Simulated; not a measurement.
Debugging a scan of the Hubbard U of NaVF₃, space group Pm-3m (Python API).

Script `navf3_plus_u.py`:
```python
"""How the states of NaVF3 follow the Hubbard U."""

import dft
import numpy as np


def count_gap(report):
    # lowest empty less highest filled band, counting bands; zero where they overlap
    return max(report.get("gap_by_band_count_ev") or 0.0, 0.0)

lattice = dft.Lattice.of(
    (4.167837, 0.0, 0.0),
    (0.0, 4.167837, 0.0),
    (0.0, 0.0, 4.167837),
)
sites = [
    ("Na", (0.0, 0.0, 0.0)),
    ("V", (0.5, 0.5, 0.5)),
    ("F", (0.0, 0.5, 0.5)),
    ("F", (0.5, 0.0, 0.5)),
    ("F", (0.5, 0.5, 0.0)),
]
system = dft.Crystal(lattice=lattice)
for symbol, position in sites:
    system = system.atom(symbol, position)
system = system.moments(V=1.5)

setup = system.calculation()
setup = setup.functional("r2scan")
setup = setup.basis(48 * dft.Ry)
setup = setup.kpoints(4, 4)
setup = setup.occupations("Fermi-Dirac", width=0.1)
setup = setup.spin(dft.SpinTreatment.COLLINEAR)
setup = setup.band_table()
rows = []
for u in [2.0, 4.0, 6.0, 8.0]:
    data = setup.hubbard("V", "d", u_eff=u).run(threads=1, pin="off").report
    shell = data["hubbard"]["n_scf"]
    rows.append((u, count_gap(data), sum(shell) / len(shell), max(abs(m) for m in data["site_moments_mub"]), data["n_iterations"]))
lines = [",".join(["U_eff eV", "gap by band count eV", "V d occupation (projector)", "largest moment muB", "iterations"])] + [",".join(f"{v:.4f}" if isinstance(v, float) else str(v) for v in row) for row in rows]
print("\n".join(lines))
with open("plus_u.csv", "w") as handle:
    handle.write("\n".join(lines) + "\n")
```

```console
$ python navf3_plus_u.py
Traceback (most recent call last):
  File "navf3_plus_u.py", line 31, in <module>
    setup = setup.kpoints(4, 4)
  ...
dft.errors.InputError: .kpoints: what is read by position is the divisions, one whole number for all three axes or three, or the one word "gamma", got (4, 4). The rest is named: spacing=, density=, length=, shift= (mesh steps: half a step is 0.5), center=, and points= for k-points listed one by one  [kpoints.mp_grid.grid]
```
(Library frames cut from the traceback.)

What is wrong, and how is it mended?

The fault: the mesh has two divisions, not one or three. The change:

```diff
--- before
+++ after
@@ -30,3 +30,3 @@
 setup = setup.basis(48 * dft.Ry)
-setup = setup.kpoints(4, 4)
+setup = setup.kpoints(6, 6, 6, center="gamma")
 setup = setup.occupations("Fermi-Dirac", width=0.1)
```

The mended script runs so:

```console
$ python navf3_plus_u.py
U_eff eV,gap by band count eV,V d occupation (projector),largest moment muB,iterations
2.0000,1.2209,3.4752,2.2889,15
4.0000,2.1666,3.4323,2.2990,15
6.0000,3.0340,3.3929,2.3067,15
8.0000,3.8010,3.3569,2.3127,16
```

Reading the output:
- Other magnetic orders than the one started from may lie lower.
- Semilocal gaps usually lie well under measured ones.
- With one magnetic atom the cell can hold only ferromagnetic order.
- An opening on this mesh may only mean that it misses a point where bands touch.
- The structure comes from a database of computed cells and needn't be a stable or known phase.
- Gaps and levels are Kohn-Sham values on a finite set of k-points.
- Shell occupations and the effect of U depend on the projectors; a run with no .spin step is spin-unpolarised, and each U may end in a state that isn't the lowest.
- Hardware and time: 3.5 min on 1 thread of Arm Neoverse V1, with other jobs on the host, peak memory 1.1 GiB.

(A comment or docstring line of the script was reworded after the run, the code is as it ran.)
